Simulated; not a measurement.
# Mg6Pt: one candidate of a structure search, part 2 of 3

Where does this trial cell of Mg6Pt go when cell and atoms are let free?

DFT PBE, scalar-relativistic, plane waves, PAW.

### Step 3. Rough relaxation on the coarse mesh

Contents of input.yaml:

```yaml
crystal:
  lattice:
    - [4.78274776, 0.0, 0.0]
    - [0.0, 4.78274776, 0.0]
    - [0.0, 0.0, 4.78274776]
  atoms:
    - { symbol: Mg, position: [0.80012184, 0.5, 0.5] }
    - { symbol: Mg, position: [0.19987816, 0.5, 0.5] }
    - { symbol: Mg, position: [0.5, 0.5, 0.80012184] }
    - { symbol: Mg, position: [0.5, 0.5, 0.19987816] }
    - { symbol: Mg, position: [0.5, 0.19987816, 0.5] }
    - { symbol: Mg, position: [0.5, 0.80012184, 0.5] }
    - { symbol: Pt, position: [0.0, 0.0, 0.0] }
basis:
  ecutwfc: 420
kpoints:
  mp_grid: { grid: [4, 4, 4] }
hamiltonian:
  xc: pbe
scf:
  occupations: { method: gaussian, width: 0.1 }
  lower_state_search: "off"
output:
  forces: true
  stress: true
  eigenvalues: true
relax:
  adjacent_minimum: "off"
  f_tol: 0.04
  max_steps: 70
  cell: { stress_tol: 0.4 }
```

Command:

```bash
dft run input.yaml --threads 1 --pin off --max-ram 2048MiB --backend cpu --events-out ev --progress --plain --runs-dir out
```

Standard output:

```text
Warning: RAYON_NUM_THREADS=1 ignored (pool sized by the plan → 1); use --threads N
Engine: dft, aarch64-unknown-linux-gnu
Pseudopotentials: kind: paw
Pseudopotential: Mg, paw, valence charge 10, recommended cutoff 420 eV (normal), Mg.paw
Pseudopotential: Pt, paw, valence charge 18, recommended cutoff 420 eV (normal), Pt.paw
Functional definition: PBE
  parameter kappa = 0.804
  parameter beta = 0.06672455060314922
  exchange = pbe_x(kappa = kappa, mu = beta*pi^2/3)
  correlation = pbe_c(beta = beta)
Crystal: 7 atoms, lattice volume = 109.404 Å³
Basis set: ecut = 420 eV, 2103 PW (Γ), exchange–correlation on 64×64×64 points (8 copies of the dense FFT grid, shifted against one another)
Bands: 47, of which v1, the nominal top of the filled ones, is band 39 counted from 1 (38 counted from 0)
Symmetry: 48 space group operations
Space group: Pm-3m (ITA 221), of the structure as read, at distance tolerance 4.8e-5 Å
k-points: 10 of 64
Non-local potential: Mg, projectors of the file, l = 0: 3, l = 1: 2, l = 2: 1
Non-local potential: Pt, projectors of the file, l = 0: 3, l = 1: 2, l = 2: 2, l = 3: 1
PAW form: soft (Blöchl's): semilocal exchange-correlation on the pseudo side does not see the compensation charge
PAW one-centre angular grid: Mg, 110 points (default); XC on 64 Gauss nodes
PAW one-centre angular grid: Pt, 590 points (default); XC on 64 Gauss nodes
Initial density: superposition of atomic densities (neutral atoms: chi_scale 0, normalization atom), corrected by the library's trained network
Initial wavefunctions: pseudopotential atomic-orbital guess
Functional: x = pbe(κ = 0.804, μ = 0.2195149727645171), c = pbe(β = 0.06672455060314922)
SCF iter   1: F=—  HF=-24031.208232 eV  |F-HF|=—  |Δ(HF+E_count)|=         —  Δρ=1.13e-2  dr2=7.90e-2  ethr=1.77e-3  ⟨swp⟩=9.5  Hψ=2132  notcnv=0  defer=3
preconditioner: auto → Kerker (q_TF=auto, 2.579 Å⁻¹)  [metal: Δε(μ)=0.040 eV  Ē_g=5.813 eV  σ=0.100 eV  W_gap=0.22  n_scr=26 (ndim 8)  ℏωp=16.7 eV  f_vac=0.000  D(μ)=3.71/eV (n_scr^D=26)]
SCF iter   2: F=—  HF=-24031.200164 eV  |F-HF|=—  |Δ(HF+E_count)|=   8.07e-3  Δρ=6.36e-3  dr2=2.71e-2  ethr=1.01e-4  ⟨swp⟩=1.3  Hψ=559  notcnv=0  defer=3
SCF iter   3: F=—  HF=-24031.199708 eV  |F-HF|=—  |Δ(HF+E_count)|=   4.56e-4  Δρ=1.01e-3  dr2=1.35e-3  ethr=3.48e-5  ⟨swp⟩=2.1  Hψ=566  notcnv=0  defer=3
SCF iter   4: F=—  HF=-24031.199946 eV  |F-HF|=—  |Δ(HF+E_count)|=   2.38e-4  Δρ=3.77e-4  dr2=2.46e-4  ethr=1.73e-6  ⟨swp⟩=1.1  Hψ=448  notcnv=0  defer=3
SCF iter   5: F=—  HF=-24031.199990 eV  |F-HF|=—  |Δ(HF+E_count)|=   4.37e-5  Δρ=1.04e-4  dr2=1.94e-5  ethr=3.16e-7  ⟨swp⟩=2.0  Hψ=496  notcnv=0  defer=3
SCF iter   6: F=—  HF=-24031.200200 eV  |F-HF|=—  |Δ(HF+E_count)|=   2.11e-4  Δρ=3.00e-5  dr2=1.80e-6  ethr=2.49e-8  ⟨swp⟩=2.0  Hψ=553  notcnv=0  defer=3
SCF iter   7: F=-24031.200200 eV  HF=-24031.200200 eV  |F-HF|=3.76e-8  |Δ(HF+E_count)|=   2.80e-7  Δρ=7.13e-6  dr2=8.75e-8  ethr=1.28e-10  ⟨swp⟩=9.6  Hψ=2212  notcnv=0
SCF 1 converged in 7 iterations: F = -24031.200200 eV  dr2 = 8.75e-8
relax step   1: F+E_penalty+E_count = -24031.20019994 eV  Δ(F+E_penalty+E_count) = +0.000e0 eV  max|allowed force component| = 9.503e0 eV/Å  Δτ_max = 0.0000 Å  P = +83.557 GPa  Ω = 109.404 Å³  (7 SCF iters, dr2 threshold 1.00e-7 eV, accepted)
Crystal: 7 atoms, lattice volume = 126.383 Å³
Basis set: ecut = 420 eV, 2517 PW (Γ), exchange–correlation on 64×64×64 points (8 copies of the dense FFT grid, shifted against one another)
Initial density: handed on by an earlier stage of this run
Initial wavefunctions: those handed on with the density
SCF iter   1: F=—  HF=-24040.781738 eV  |F-HF|=—  |Δ(HF+E_count)|=         —  Δρ=3.56e-2  dr2=4.70e0  ethr=3.10e-3  ⟨swp⟩=8.0  Hψ=1781  notcnv=0  defer=1
preconditioner: auto → Resta (q_TF=auto, 2.517 Å⁻¹)  ε∞=8.4  [insulator: Δε(μ)=0.262 eV  Ē_g=5.687 eV  σ=0.100 eV  W_gap=0.71  n_scr=32 (ndim 8)  ℏωp=15.5 eV  f_vac=0.002  D(μ)=1.20/eV (n_scr^D=6)  ε∞_Penn≈8.4]
SCF iter   2: F=—  HF=-24040.050286 eV  |F-HF|=—  |Δ(HF+E_count)|=   7.31e-1  Δρ=1.86e-2  dr2=6.05e-1  ethr=3.10e-3  ⟨swp⟩=2.4  Hψ=674  notcnv=0  defer=26
preconditioner: auto → Kerker (q_TF=auto, 2.517 Å⁻¹)  [metal: Δε(μ)=0.049 eV  Ē_g=5.214 eV  σ=0.100 eV  W_gap=0.26  n_scr=32 (ndim 8)  ℏωp=15.5 eV  f_vac=0.001  D(μ)=3.01/eV (n_scr^D=18)]
SCF iter   3: F=—  HF=-24039.977383 eV  |F-HF|=—  |Δ(HF+E_count)|=   7.29e-2  Δρ=7.26e-3  dr2=1.72e-1  ethr=7.75e-4  ⟨swp⟩=2.0  Hψ=622  notcnv=0  defer=26
SCF iter   4: F=—  HF=-24039.935548 eV  |F-HF|=—  |Δ(HF+E_count)|=   4.18e-2  Δρ=4.27e-3  dr2=4.06e-2  ethr=2.21e-4  ⟨swp⟩=2.0  Hψ=599  notcnv=0  defer=26
SCF iter   5: F=—  HF=-24039.929727 eV  |F-HF|=—  |Δ(HF+E_count)|=   5.82e-3  Δρ=5.84e-4  dr2=1.02e-3  ethr=5.20e-5  ⟨swp⟩=2.0  Hψ=583  notcnv=0  defer=26
SCF iter   6: F=—  HF=-24039.929632 eV  |F-HF|=—  |Δ(HF+E_count)|=   9.59e-5  Δρ=3.72e-4  dr2=5.07e-4  ethr=1.30e-6  ⟨swp⟩=2.0  Hψ=556  notcnv=0  defer=26
SCF iter   7: F=—  HF=-24039.930113 eV  |F-HF|=—  |Δ(HF+E_count)|=   4.82e-4  Δρ=1.16e-4  dr2=3.50e-5  ethr=6.50e-7  ⟨swp⟩=1.9  Hψ=494  notcnv=0  defer=26
SCF iter   8: F=—  HF=-24039.930109 eV  |F-HF|=—  |Δ(HF+E_count)|=   4.06e-6  Δρ=4.47e-5  dr2=5.87e-6  ethr=4.49e-8  ⟨swp⟩=3.0  Hψ=844  notcnv=0  defer=26
SCF iter   9: F=-24039.930109 eV  HF=-24039.930109 eV  |F-HF|=9.58e-8  |Δ(HF+E_count)|=   2.98e-7  Δρ=6.77e-6  dr2=1.53e-7  ethr=8.97e-10  ⟨swp⟩=10.1  Hψ=2019  notcnv=0
SCF 2 converged in 9 iterations: F = -24039.930109 eV  dr2 = 1.53e-7
relax step   2: F+E_penalty+E_count = -24039.93010903 eV  Δ(F+E_penalty+E_count) = -8.730e0 eV  max|allowed force component| = 3.133e0 eV/Å  Δτ_max = 0.0445 Å  P = +52.553 GPa  Ω = 126.383 Å³  energy of the carried Pulay correction = -2.332e-3 eV  (9 SCF iters, dr2 threshold 7.00e-7 eV, accepted)
Crystal: 7 atoms, lattice volume = 144.772 Å³
Basis set: ecut = 420 eV, 2801 PW (Γ), exchange–correlation on 64×64×64 points (8 copies of the dense FFT grid, shifted against one another)
SCF iter   1: F=—  HF=-24045.647746 eV  |F-HF|=—  |Δ(HF+E_count)|=         —  Δρ=2.87e-2  dr2=3.71e0  ethr=3.10e-3  ⟨swp⟩=7.1  Hψ=1874  notcnv=0
preconditioner: auto → Resta (q_TF=auto, 2.461 Å⁻¹)  ε∞=8.8  [insulator: Δε(μ)=0.130 eV  Ē_g=5.173 eV  σ=0.100 eV  W_gap=0.64  n_scr=32 (ndim 8)  ℏωp=14.5 eV  f_vac=0.008  D(μ)=1.46/eV (n_scr^D=6)  ε∞_Penn≈8.8]
SCF iter   2: F=—  HF=-24045.113188 eV  |F-HF|=—  |Δ(HF+E_count)|=   5.35e-1  Δρ=1.69e-2  dr2=5.89e-1  ethr=3.10e-3  ⟨swp⟩=2.0  Hψ=657  notcnv=0  defer=26
preconditioner: auto → Kerker (q_TF=auto, 2.461 Å⁻¹)  [metal: Δε(μ)=0.042 eV  Ē_g=4.729 eV  σ=0.100 eV  W_gap=0.22  n_scr=32 (ndim 8)  ℏωp=14.5 eV  f_vac=0.008  D(μ)=3.91/eV (n_scr^D=26)]
SCF iter   3: F=—  HF=-24045.058120 eV  |F-HF|=—  |Δ(HF+E_count)|=   5.51e-2  Δρ=5.57e-3  dr2=1.68e-1  ethr=7.56e-4  ⟨swp⟩=2.0  Hψ=646  notcnv=0  defer=26
SCF iter   4: F=—  HF=-24045.030465 eV  |F-HF|=—  |Δ(HF+E_count)|=   2.77e-2  Δρ=6.00e-3  dr2=1.05e-1  ethr=2.16e-4  ⟨swp⟩=2.0  Hψ=596  notcnv=0  defer=26
SCF iter   5: F=—  HF=-24045.020948 eV  |F-HF|=—  |Δ(HF+E_count)|=   9.52e-3  Δρ=2.39e-3  dr2=1.58e-2  ethr=1.34e-4  ⟨swp⟩=1.0  Hψ=550  notcnv=0  defer=26
SCF iter   6: F=—  HF=-24045.019039 eV  |F-HF|=—  |Δ(HF+E_count)|=   1.91e-3  Δρ=2.50e-4  dr2=2.18e-4  ethr=2.02e-5  ⟨swp⟩=2.0  Hψ=502  notcnv=0  defer=26
SCF iter   7: F=—  HF=-24045.019640 eV  |F-HF|=—  |Δ(HF+E_count)|=   6.02e-4  Δρ=1.53e-4  dr2=7.83e-5  ethr=2.80e-7  ⟨swp⟩=2.0  Hψ=556  notcnv=0  defer=26
SCF iter   8: F=—  HF=-24045.019638 eV  |F-HF|=—  |Δ(HF+E_count)|=   1.96e-6  Δρ=1.29e-4  dr2=5.94e-5  ethr=1.00e-7  ⟨swp⟩=1.0  Hψ=444  notcnv=0  defer=26
SCF iter   9: F=—  HF=-24045.019633 eV  |F-HF|=—  |Δ(HF+E_count)|=   5.27e-6  Δρ=1.63e-5  dr2=7.02e-7  ethr=8.97e-10  ⟨swp⟩=10.7  Hψ=2237  notcnv=0
SCF iter  10: F=-24045.019633 eV  HF=-24045.019633 eV  |F-HF|=1.63e-8  |Δ(HF+E_count)|=   7.29e-8  Δρ=2.86e-6  dr2=2.96e-8  ethr=8.97e-10  ⟨swp⟩=4.4  Hψ=1437  notcnv=0
SCF 3 converged in 10 iterations: F = -24045.019633 eV  dr2 = 2.96e-8
relax step   3: F+E_penalty+E_count = -24045.01963302 eV  Δ(F+E_penalty+E_count) = -5.090e0 eV  max|allowed force component| = 9.548e-1 eV/Å  Δτ_max = 0.0116 Å  P = +34.939 GPa  Ω = 144.772 Å³  energy of the carried Pulay correction = -4.510e-3 eV  (10 SCF iters, dr2 threshold 7.00e-7 eV, accepted)
[... from here on, the SCF cycles and remarks between the steps are left out ...]
relax step   4: F+E_penalty+E_count = -24048.59327160 eV  Δ(F+E_penalty+E_count) = -3.574e0 eV  max|allowed force component| = 2.925e-1 eV/Å  Δτ_max = 0.0017 Å  P = +22.692 GPa  Ω = 164.942 Å³  energy of the carried Pulay correction = -6.569e-3 eV  (8 SCF iters, dr2 threshold 7.00e-7 eV, accepted)
relax step   5: F+E_penalty+E_count = -24050.99230249 eV  Δ(F+E_penalty+E_count) = -2.399e0 eV  max|allowed force component| = 8.246e-2 eV/Å  Δτ_max = 0.0051 Å  P = +12.807 GPa  Ω = 186.894 Å³  energy of the carried Pulay correction = -8.503e-3 eV  (10 SCF iters, dr2 threshold 7.00e-7 eV, accepted)
relax step   6: F+E_penalty+E_count = -24052.20516571 eV  Δ(F+E_penalty+E_count) = -1.213e0 eV  max|allowed force component| = 2.876e-2 eV/Å  Δτ_max = 0.0062 Å  P = +3.414 GPa  Ω = 211.102 Å³  energy of the carried Pulay correction = -1.034e-2 eV  (12 SCF iters, dr2 threshold 7.00e-7 eV, accepted)
relax step   7: F+E_penalty+E_count = -24052.29803427 eV  Δ(F+E_penalty+E_count) = -9.287e-2 eV  max|allowed force component| = 1.368e-2 eV/Å  Δτ_max = 0.0024 Å  P = -0.523 GPa  Ω = 221.510 Å³  energy of the carried Pulay correction = -1.105e-2 eV  (9 SCF iters, dr2 threshold 7.00e-7 eV, accepted)
relax step   8: F+E_penalty+E_count = -24052.30043429 eV  Δ(F+E_penalty+E_count) = -2.400e-3 eV  max|allowed force component| = 7.406e-3 eV/Å  Δτ_max = 0.0005 Å  P = +0.026 GPa  Ω = 220.056 Å³  energy of the carried Pulay correction = -1.096e-2 eV  (5 SCF iters, dr2 threshold 6.84e-7 eV, accepted)
relax step   9: F+E_penalty+E_count = -24053.80671126 eV  Δ(F+E_penalty+E_count) = -1.506e0 eV  max|allowed force component| = 6.758e-3 eV/Å  Δτ_max = 0.0000 Å  P = +8.650 GPa  Ω = 220.056 Å³  stress off target by 8.65e0 GPa  SCF on the basis re-selected at this cell (its energy is not comparable with the rows above)  (8 SCF iters)
relax step  10: F+E_penalty+E_count = -24054.84152347 eV  Δ(F+E_penalty+E_count) = -1.035e0 eV  max|allowed force component| = 1.983e-2 eV/Å  Δτ_max = 0.0063 Å  P = +5.710 GPa  Ω = 243.535 Å³  energy of the carried Pulay correction = -1.564e-3 eV  (11 SCF iters, dr2 threshold 7.00e-7 eV, accepted)
relax step  11: F+E_penalty+E_count = -24055.64589456 eV  Δ(F+E_penalty+E_count) = -8.044e-1 eV  max|allowed force component| = 5.494e-2 eV/Å  Δτ_max = 0.0075 Å  P = +3.385 GPa  Ω = 272.597 Å³  energy of the carried Pulay correction = -3.807e-3 eV  (11 SCF iters, dr2 threshold 7.00e-7 eV, accepted)
relax step  12: F+E_penalty+E_count = -24056.10807373 eV  Δ(F+E_penalty+E_count) = -4.622e-1 eV  max|allowed force component| = 1.540e-1 eV/Å  Δτ_max = 0.0037 Å  P = +1.586 GPa  Ω = 303.077 Å³  energy of the carried Pulay correction = -5.768e-3 eV  (13 SCF iters, dr2 threshold 7.00e-7 eV, accepted)
relax step  13: F+E_penalty+E_count = -24056.28257676 eV  Δ(F+E_penalty+E_count) = -1.745e-1 eV  max|allowed force component| = 8.338e-2 eV/Å  Δτ_max = 0.0167 Å  P = +0.121 GPa  Ω = 336.612 Å³  energy of the carried Pulay correction = -7.578e-3 eV  (13 SCF iters, dr2 threshold 7.00e-7 eV, accepted)
relax step  14: F+E_penalty+E_count = -24056.28490716 eV  Δ(F+E_penalty+E_count) = -2.330e-3 eV  max|allowed force component| = 3.132e-4 eV/Å  Δτ_max = 0.0043 Å  P = -0.017 GPa  Ω = 339.508 Å³  energy of the carried Pulay correction = -7.720e-3 eV  (6 SCF iters, dr2 threshold 4.35e-7 eV, accepted)
relax step  15: F+E_penalty+E_count = -24056.40063015 eV  Δ(F+E_penalty+E_count) = -1.157e-1 eV  max|allowed force component| = 5.852e-4 eV/Å  Δτ_max = 0.0000 Å  P = +0.622 GPa  Ω = 339.508 Å³  stress off target by 6.22e-1 GPa  SCF on the basis re-selected at this cell (its energy is not comparable with the rows above)  (7 SCF iters)
relax step  16: F+E_penalty+E_count = -24056.44457517 eV  Δ(F+E_penalty+E_count) = -4.395e-2 eV  max|allowed force component| = 3.572e-4 eV/Å  Δτ_max = 0.0023 Å  P = +0.289 GPa  Ω = 355.322 Å³  energy of the carried Pulay correction = -4.789e-4 eV  (10 SCF iters, dr2 threshold 7.00e-7 eV, accepted)
relax step  17: F+E_penalty+E_count = -24056.45792124 eV  Δ(F+E_penalty+E_count) = -1.335e-2 eV  max|allowed force component| = 3.746e-5 eV/Å  Δτ_max = 0.0021 Å  P = +0.019 GPa  Ω = 370.219 Å³  energy of the carried Pulay correction = -1.198e-3 eV  (11 SCF iters, accepted)
iter 1 solved again at ethr=1.56e-4 eV; its pass at ethr=3.10e-3 eV (dr2=1.22e-1 eV) is discarded
SCF iter   1: F=—  HF=-24056.456405 eV  |F-HF|=—  |Δ(HF+E_count)|=         —  Δρ=7.67e-5  dr2=4.39e-6  ethr=1.56e-4  ⟨swp⟩=1.1  Hψ=2633  notcnv=0
eigensolver tolerance schedule: the retry pair's looser diagonalisation over-reported the residual by 27707.92 of it (diagonalisation noise at an unbounded share of the residual, at the tolerance the schedule requests for it); recorded, not acted on — ethr = c·dr2/N_el stays at c = 1.0e-1
preconditioner: auto → LDOS  [insulator: Δε(μ)=0.122 eV  Ē_g=2.855 eV  σ=0.100 eV  W_gap=0.54  n_scr=56 (ndim 8)  ℏωp=9.1 eV  f_vac=0.253  D(μ)=18.43/eV (n_scr^D=170)  ε∞_Penn≈11.1  β→1.0]
SCF iter   2: F=—  HF=-24056.458494 eV  |F-HF|=—  |Δ(HF+E_count)|=   2.09e-3  Δρ=1.62e-5  dr2=1.89e-6  ethr=5.62e-9  ⟨swp⟩=3.7  Hψ=1009  notcnv=0
SCF iter   3: F=—  HF=-24056.458489 eV  |F-HF|=—  |Δ(HF+E_count)|=   5.06e-6  Δρ=7.29e-6  dr2=4.15e-7  ethr=2.43e-9  ⟨swp⟩=2.0  Hψ=559  notcnv=0
SCF iter   4: F=—  HF=-24056.458493 eV  |F-HF|=—  |Δ(HF+E_count)|=   4.80e-6  Δρ=3.81e-6  dr2=6.81e-8  ethr=5.32e-10  ⟨swp⟩=1.9  Hψ=533  notcnv=0
SCF iter   5: F=-24056.458494 eV  HF=-24056.458494 eV  |F-HF|=5.03e-9  |Δ(HF+E_count)|=   2.77e-7  Δρ=1.17e-6  dr2=3.00e-9  ethr=5.74e-12  ⟨swp⟩=6.0  Hψ=2135  notcnv=0
SCF 18 converged in 5 iterations: F = -24056.458494 eV  dr2 = 3.00e-9
relax step  18: F+E_penalty+E_count = -24056.45849365 eV  Δ(F+E_penalty+E_count) = -5.724e-4 eV  max|allowed force component| = 5.045e-6 eV/Å  Δτ_max = 0.0000 Å  P = +0.014 GPa  Ω = 370.219 Å³  stress off target by 1.37e-2 GPa  SCF on the basis re-selected at this cell (its energy is not comparable with the rows above)  (5 SCF iters)
basis re-selected at this cell: Δ(F+E_penalty+E_count) = -5.724e-4 eV, ΔP = -0.005 GPa vs the last step (what re-selecting the basis moved, of the pressure what is left beyond the Pulay correction that the steps carried, after the strain that the cell walked since its last selection, with what the two solves' SCF thresholds leave and, on support functions, any second-order correction that the steps lacked; it is no measure of the basis error at this ecutwfc). This SCF's stress stands 1.37e-2 GPa from its target on what of the cell is left free (relax.cell.stress_tol is 4.00e-1 GPa) and its largest allowed force component is 5.04e-6 eV/Å (relax.f_tol is 4.00e-2 eV/Å): within both
SCF converged after 5 iterations
Free energy (F): -24056.458494 eV
Harris-Foulkes:  -24056.458494 eV  (|F-HF|=5.03e-9)
Internal energy: -24056.366315 eV  (E = F + TS)
E sigma→0 (E₀):  -24056.412404 eV
Entropy (-TS):   -0.092179 eV (-13.168 meV/atom)
Fermi energy:    0.646961 eV
--- Per-component energies (eV) ---
  E_band       = -2938.936298
  E_kinetic    = 1079.023987
  E_local      = -16041.412266  (includes V_loc(G=0)·N_el)
  E_nonlocal   = 783.283988
  E_hartree    = 6106.927607
  E_xc         = -420.359137
  E_vxc        = -506.304720  (∫ρ·V_xc dr)
  E_paw        = -11213.934184  (= ΣΔE_a)
  E_vpaw       = -467.382286  (= ΣTr[D̂ρ^β])
  E_aug_tail   = 0.000185  (compensation charges beyond the density's cutoff)
  E_ewald      = -4349.896495
  E_smearing   = -0.092179  (= −TS)
  E_closure    = -0.000000  (closes the sum)
  Σ components = -24056.458494   (vs F -24056.458494, Δ=0.00e0)
--- Forces (eV/Å), atoms counted from 1 ---
  atom   1  Mg     0.00000504    -0.00000000    -0.00000000
  atom   2  Mg    -0.00000504     0.00000000     0.00000000
  atom   3  Mg    -0.00000000    -0.00000000     0.00000504
  atom   4  Mg     0.00000000     0.00000000    -0.00000504
  atom   5  Mg    -0.00000000    -0.00000504     0.00000000
  atom   6  Mg     0.00000000     0.00000504    -0.00000000
  atom   7  Pt     0.00000000     0.00000000    -0.00000000
  max |Σ_I F_I| component: 1.50e-17 eV/Å
--- Stress (GPa, compression-positive) ---
        0.013743      -0.000000       0.000000
       -0.000000       0.013743       0.000000
        0.000000       0.000000       0.013743
  P = ⅓ Tr σ = 0.0137 GPa (0.137 kbar)
--- Band table (eV; the first three rows and the last of 10) ---
  k-point 0: bands = ["-94.9376", "-75.7740", "-75.7715", "-75.7715", "-75.7698", "-75.7698", "-75.7698", "-49.2075", "-49.2075", "-49.2075", "-42.5517", "-42.5517", "-42.5517", "-42.5501", "-42.5501", "-42.5501", "-42.5468", "-42.5468", "-42.5468", "-42.5384", "-42.5384", "-42.5384", "-42.5273", "-42.5070", "-42.5070", "-42.4823", "-42.4823", "-42.4823", "-4.4133", "-0.9852", "-0.9852", "-0.9852", "-0.9338", "-0.9338", "-0.3582", "0.5141", "0.5141", "0.5141", "0.5444", "0.5444", "0.9544", "2.2949", "2.2949", "2.2949", "3.3051", "3.3051", "3.3051"]
  k-point 1: bands = ["-94.9376", "-75.7738", "-75.7719", "-75.7715", "-75.7698", "-75.7698", "-75.7696", "-49.2075", "-49.2075", "-49.2075", "-42.5527", "-42.5527", "-42.5517", "-42.5504", "-42.5494", "-42.5494", "-42.5468", "-42.5459", "-42.5459", "-42.5390", "-42.5390", "-42.5384", "-42.5254", "-42.5092", "-42.5070", "-42.4823", "-42.4823", "-42.4817", "-4.3360", "-1.9319", "-0.9396", "-0.9396", "-0.9126", "-0.4678", "0.4770", "0.5178", "0.5221", "0.5221", "0.5262", "0.5996", "0.7943", "1.7593", "1.7593", "2.3069", "3.0888", "3.5477", "3.5477"]
  k-point 2: bands = ["-94.9376", "-75.7735", "-75.7723", "-75.7715", "-75.7698", "-75.7698", "-75.7694", "-49.2075", "-49.2075", "-49.2075", "-42.5533", "-42.5533", "-42.5517", "-42.5508", "-42.5492", "-42.5492", "-42.5468", "-42.5448", "-42.5448", "-42.5397", "-42.5397", "-42.5384", "-42.5229", "-42.5119", "-42.5070", "-42.4823", "-42.4823", "-42.4811", "-4.2438", "-2.3457", "-0.8906", "-0.8898", "-0.8898", "-0.3190", "0.4815", "0.5067", "0.5215", "0.5373", "0.5373", "0.5418", "1.4178", "1.4178", "1.7273", "2.3193", "2.9223", "3.3672", "3.6885"]
  k-point 9: bands = ["-94.9376", "-75.7723", "-75.7723", "-75.7723", "-75.7714", "-75.7689", "-75.7689", "-49.2075", "-49.2075", "-49.2075", "-42.5546", "-42.5546", "-42.5546", "-42.5480", "-42.5480", "-42.5480", "-42.5439", "-42.5439", "-42.5439", "-42.5413", "-42.5413", "-42.5413", "-42.5118", "-42.5118", "-42.5118", "-42.4971", "-42.4766", "-42.4766", "-3.8570", "-2.1937", "-2.1937", "-2.1937", "0.4333", "0.5432", "0.5432", "0.5432", "0.5443", "0.5443", "0.7483", "0.7483", "0.7483", "1.9351", "1.9351", "1.9351", "3.5981", "3.5996", "3.5996"]
--- Relaxed structure (15 steps of the walk, 15 accepted, 3 SCFs on fresh bases) ---
  F+E_penalty+E_count = -24056.45849365 eV   max|allowed force component| = 5.045e-6 eV/Å   (the final SCF, on the basis selected at the relaxed cell)
  cell:  # Å, volume = 370.2189 Å³
    - [7.180469727703888, 1.179632090937182e-33, 3.91605755358738e-33]
    - [-8.835203619876443e-33, 7.18046972770389, 0.0]
    - [1.3481509610710654e-33, 0.0, 7.18046972770389]
  atoms:
    - { symbol: Mg, position: [0.8030996197412906, 0.49999999999999994, 0.49999999999999994] }
    - { symbol: Mg, position: [0.19690038025870943, 0.49999999999999994, 0.49999999999999994] }
    - { symbol: Mg, position: [0.5, 0.49999999999999994, 0.8030996197412906] }
    - { symbol: Mg, position: [0.5, 0.49999999999999994, 0.1969003802587094] }
    - { symbol: Mg, position: [0.5, 0.1969003802587094, 0.49999999999999994] }
    - { symbol: Mg, position: [0.5, 0.8030996197412906, 0.49999999999999994] }
    - { symbol: Pt, position: [-3.238431805585962e-20, 1.295372722234357e-20, 7.124549972288938e-20] }
```

Wall time 84 s (1 thread of Arm Neoverse V2, shared host); peak memory 0.53 GiB.

Relaxation path:

```csv
step,energy from step 1 (eV/cell),largest force component (eV/Å),pressure (GPa),volume (Å³)
1,0.0000,9.5034,83.56,109.40
2,-8.7299,3.1332,52.55,126.38
3,-13.8194,0.9548,34.94,144.77
4,-17.3931,0.2925,22.69,164.94
5,-19.7921,0.0825,12.81,186.89
6,-21.0050,0.0288,3.41,211.10
7,-21.0978,0.0137,-0.52,221.51
8,-21.1002,0.0074,0.03,220.06
9,-22.6065,0.0068,8.65,220.06
10,-23.6413,0.0198,5.71,243.53
11,-24.4457,0.0549,3.38,272.60
12,-24.9079,0.1540,1.59,303.08
13,-25.0824,0.0834,0.12,336.61
14,-25.0847,0.0003,-0.02,339.51
15,-25.2004,0.0006,0.62,339.51
16,-25.2444,0.0004,0.29,355.32
17,-25.2577,0.0000,0.02,370.22
18,-25.2583,0.0000,0.01,370.22
```

Step 1 is the start. Steps 9, 15, 18 each repeat the geometry before them on a plane-wave basis chosen anew, so the energy can jump there without any move.

|  | before | after | change |
| --- | --- | --- | --- |
| a (Å) | 4.783 | 7.180 | +50.1 % |
| b (Å) | 4.783 | 7.180 | +50.1 % |
| c (Å) | 4.783 | 7.180 | +50.1 % |
| volume (Å³/atom) | 15.63 | 52.89 | +238.4 % |
| shortest distance (Å) | 1.912 | 2.828 | +47.9 % |
| space group (0.01 Å) | Pm-3m | Pm-3m | same |

The run keeps the 48 symmetry operations of the start, so it could not have lowered the symmetry.

[end of part 2 of 3]
